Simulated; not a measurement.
**Molecular dynamics of Li3Ta8S16, charge -1**

Input:

```yaml
accuracy: low
crystal:
  lattice:
    - [-3.426878, -5.935527, 0.0]
    - [5.140317, -2.967763, 0.0]
    - [0.0, 0.0, 13.151332]
  atoms:
    - { symbol: Li, position: [0.69130138, 0.56975469, 0.50927785] }
    - { symbol: Ta, position: [0.74404832, 0.48591779, 0.24254725] }
    - { symbol: Ta, position: [0.74820016, 0.48403037, 0.74795264] }
    - { symbol: S, position: [0.48372235, 0.35577698, 0.3553497] }
    - { symbol: S, position: [0.48025961, 0.65745909, 0.63914954] }
    - { symbol: S, position: [0.49596345, 0.67447248, 0.87266495] }
    - { symbol: S, position: [0.48030698, 0.32451016, 0.11760038] }
    - { symbol: Ta, position: [0.51103069, 0.02595407, 0.24020516] }
    - { symbol: Ta, position: [0.50127006, -0.01232516, 0.75193919] }
    - { symbol: S, position: [0.25598803, 0.81966324, 0.35600762] }
    - { symbol: S, position: [0.21724442, 0.16215373, 0.66082762] }
    - { symbol: S, position: [0.25305674, 0.20500328, 0.87870464] }
    - { symbol: S, position: [0.25680309, 0.84725117, 0.14121639] }
    - { symbol: Li, position: [0.31250718, 0.52333629, 0.48202696] }
    - { symbol: Ta, position: [0.24594938, 0.49192106, 0.2442208] }
    - { symbol: Ta, position: [0.27141403, 0.50823062, 0.75695007] }
    - { symbol: S, position: [0.02940795, 0.3223147, 0.37507303] }
    - { symbol: S, position: [-0.0105951, 0.66654758, 0.64164323] }
    - { symbol: S, position: [0.00020481, 0.66189014, 0.85644698] }
    - { symbol: S, position: [-0.00181332, 0.32096277, 0.12836113] }
    - { symbol: Li, position: [0.01894854, 0.04849591, 0.51540737] }
    - { symbol: Ta, position: [-0.00598672, 0.01054528, 0.24924343] }
    - { symbol: Ta, position: [-0.01028075, -0.00497619, 0.76127134] }
    - { symbol: S, position: [0.76397201, 0.84499792, 0.37420858] }
    - { symbol: S, position: [0.76584285, 0.13495247, 0.62862715] }
    - { symbol: S, position: [0.74422045, 0.20572807, 0.86443706] }
    - { symbol: S, position: [0.7486279, 0.82607048, 0.14023144] }
total_charge: -1
basis:
  ecutwfc: 420.0
kpoints:
  mp_grid: { grid: [1, 2, 1] }
hamiltonian:
  xc: pbe
scf:
  occupations: { method: fermi_dirac, width: 0.05 }
  lower_state_search: "off"
md:
  timestep: 1
  n_steps: 70
  ensemble: nve
  temperature: 2400.0
  initial_velocities: maxwell_boltzmann
  seed: 951500
```

Command:

```bash
$ dft run input.yaml --threads 1 --pin off --max-ram 3072MiB --backend cpu --events-out ev --progress --plain --runs-dir out
```

It goes on from the last frame of an earlier run, with new velocities.

Output, in part (one step line in 3):

```
md step     0: t =     0.00 fs  T =  2400.0 K  F+E_penalty+E_count = -94522.52715610 eV  E_kin = 8.065824 eV  conserved = -94514.46133217 eV  (11 SCF iters)
md step     3: t =     3.00 fs  T =  2435.1 K  F+E_penalty+E_count = -94522.64527130 eV  E_kin = 8.183620 eV  conserved = -94514.46165088 eV  (9 SCF iters)
md step     6: t =     6.00 fs  T =  2423.4 K  F+E_penalty+E_count = -94522.60628670 eV  E_kin = 8.144385 eV  conserved = -94514.46190148 eV  (4 SCF iters)
md step     9: t =     9.00 fs  T =  2357.9 K  F+E_penalty+E_count = -94522.38622459 eV  E_kin = 7.924394 eV  conserved = -94514.46183020 eV  (4 SCF iters)
md step    12: t =    12.00 fs  T =  2244.3 K  F+E_penalty+E_count = -94522.00372231 eV  E_kin = 7.542420 eV  conserved = -94514.46130228 eV  (3 SCF iters)
md step    15: t =    15.00 fs  T =  2105.2 K  F+E_penalty+E_count = -94521.53556928 eV  E_kin = 7.075134 eV  conserved = -94514.46043539 eV  (4 SCF iters)
md step    18: t =    18.00 fs  T =  1975.6 K  F+E_penalty+E_count = -94521.09924966 eV  E_kin = 6.639637 eV  conserved = -94514.45961297 eV  (4 SCF iters)
md step    21: t =    21.00 fs  T =  1887.4 K  F+E_penalty+E_count = -94520.80233827 eV  E_kin = 6.343065 eV  conserved = -94514.45927335 eV  (4 SCF iters)
md step    24: t =    24.00 fs  T =  1853.1 K  F+E_penalty+E_count = -94520.68740289 eV  E_kin = 6.227850 eV  conserved = -94514.45955330 eV  (4 SCF iters)
md step    27: t =    27.00 fs  T =  1860.8 K  F+E_penalty+E_count = -94520.71406638 eV  E_kin = 6.253845 eV  conserved = -94514.46022124 eV  (3 SCF iters)
md step    30: t =    30.00 fs  T =  1882.9 K  F+E_penalty+E_count = -94520.78876737 eV  E_kin = 6.327873 eV  conserved = -94514.46089445 eV  (9 SCF iters)
md step    33: t =    33.00 fs  T =  1890.6 K  F+E_penalty+E_count = -94520.81523752 eV  E_kin = 6.353979 eV  conserved = -94514.46125851 eV  (4 SCF iters)
md step    36: t =    36.00 fs  T =  1867.4 K  F+E_penalty+E_count = -94520.73696731 eV  E_kin = 6.275778 eV  conserved = -94514.46118972 eV  (4 SCF iters)
md step    39: t =    39.00 fs  T =  1813.0 K  F+E_penalty+E_count = -94520.55377025 eV  E_kin = 6.092917 eV  conserved = -94514.46085345 eV  (3 SCF iters)
md step    42: t =    42.00 fs  T =  1738.1 K  F+E_penalty+E_count = -94520.30191453 eV  E_kin = 5.841335 eV  conserved = -94514.46057963 eV  (4 SCF iters)
md step    45: t =    45.00 fs  T =  1653.2 K  F+E_penalty+E_count = -94520.01626131 eV  E_kin = 5.555847 eV  conserved = -94514.46041415 eV  (4 SCF iters)
md step    48: t =    48.00 fs  T =  1566.6 K  F+E_penalty+E_count = -94519.72519381 eV  E_kin = 5.265125 eV  conserved = -94514.46006875 eV  (3 SCF iters)
md step    51: t =    51.00 fs  T =  1493.7 K  F+E_penalty+E_count = -94519.47938437 eV  E_kin = 5.019820 eV  conserved = -94514.45956450 eV  (4 SCF iters)
md step    54: t =    54.00 fs  T =  1453.5 K  F+E_penalty+E_count = -94519.34425719 eV  E_kin = 4.884852 eV  conserved = -94514.45940553 eV  (3 SCF iters)
md step    57: t =    57.00 fs  T =  1452.2 K  F+E_penalty+E_count = -94519.34033539 eV  E_kin = 4.880531 eV  conserved = -94514.45980390 eV  (4 SCF iters)
md step    60: t =    60.00 fs  T =  1475.2 K  F+E_penalty+E_count = -94519.41820166 eV  E_kin = 4.957870 eV  conserved = -94514.46033188 eV  (9 SCF iters)
md step    63: t =    63.00 fs  T =  1501.8 K  F+E_penalty+E_count = -94519.50771368 eV  E_kin = 5.047101 eV  conserved = -94514.46061248 eV  (4 SCF iters)
md step    66: t =    66.00 fs  T =  1519.2 K  F+E_penalty+E_count = -94519.56626305 eV  E_kin = 5.105561 eV  conserved = -94514.46070209 eV  (3 SCF iters)
md step    69: t =    69.00 fs  T =  1522.5 K  F+E_penalty+E_count = -94519.57751029 eV  E_kin = 5.116727 eV  conserved = -94514.46078358 eV  (4 SCF iters)
md step    70: t =    70.00 fs  T =  1519.9 K  F+E_penalty+E_count = -94519.56894484 eV  E_kin = 5.108121 eV  conserved = -94514.46082336 eV  (9 SCF iters)
```

All steps were run. The conserved energy stayed within 0.076 meV per atom of its start (net change 0.019 meV per atom), so the integration is sound. A run of 0.07 ps of so small a system gives no equilibrium averages. Limits of this set-up: coarse k mesh, low accuracy level, charged cell in a uniform background, uncorrected.

Mean squared displacements from the first frame to the last, about the centre of mass: Li 2.45 Å², Ta 0.07 Å², S 0.19 Å².

Last frame:

```xyz
27
Lattice="-3.4269 -5.9355 0.0000 5.1403 -2.9678 0.0000 0.0000 0.0000 13.1513" Properties=species:S:1:pos:R:3
Li -0.533 -5.601 6.469
Ta 0.029 -5.915 3.273
Ta 0.201 -5.965 9.898
S 0.104 -3.779 5.000
S 1.772 -5.280 8.187
S 1.758 -4.897 11.319
S 0.026 -3.934 1.738
Ta -1.530 -2.834 3.239
Ta -1.655 -3.197 10.030
S 3.490 -3.870 4.673
S -0.134 -2.245 8.116
S -0.324 -1.946 11.525
S 3.406 -3.738 1.514
Li 1.814 -1.759 6.664
Ta 1.724 -2.705 3.173
Ta 1.508 -3.043 9.838
S 1.705 -0.788 4.742
S 3.340 -2.175 8.507
S 3.280 -2.034 11.403
S 1.760 -0.835 1.709
Li -1.052 0.827 6.077
Ta 0.022 -0.153 3.061
Ta -0.197 -0.093 10.123
S 1.773 -6.808 4.562
S -1.710 -5.094 8.512
S -1.726 -4.766 12.062
S 1.790 -6.754 1.584
```

The run took 14 min on 1 thread of Intel(R) Xeon(R) Processor @ 2.50GHz (Skylake/Cascade Lake), on a shared host, peak memory 0.95 GiB.
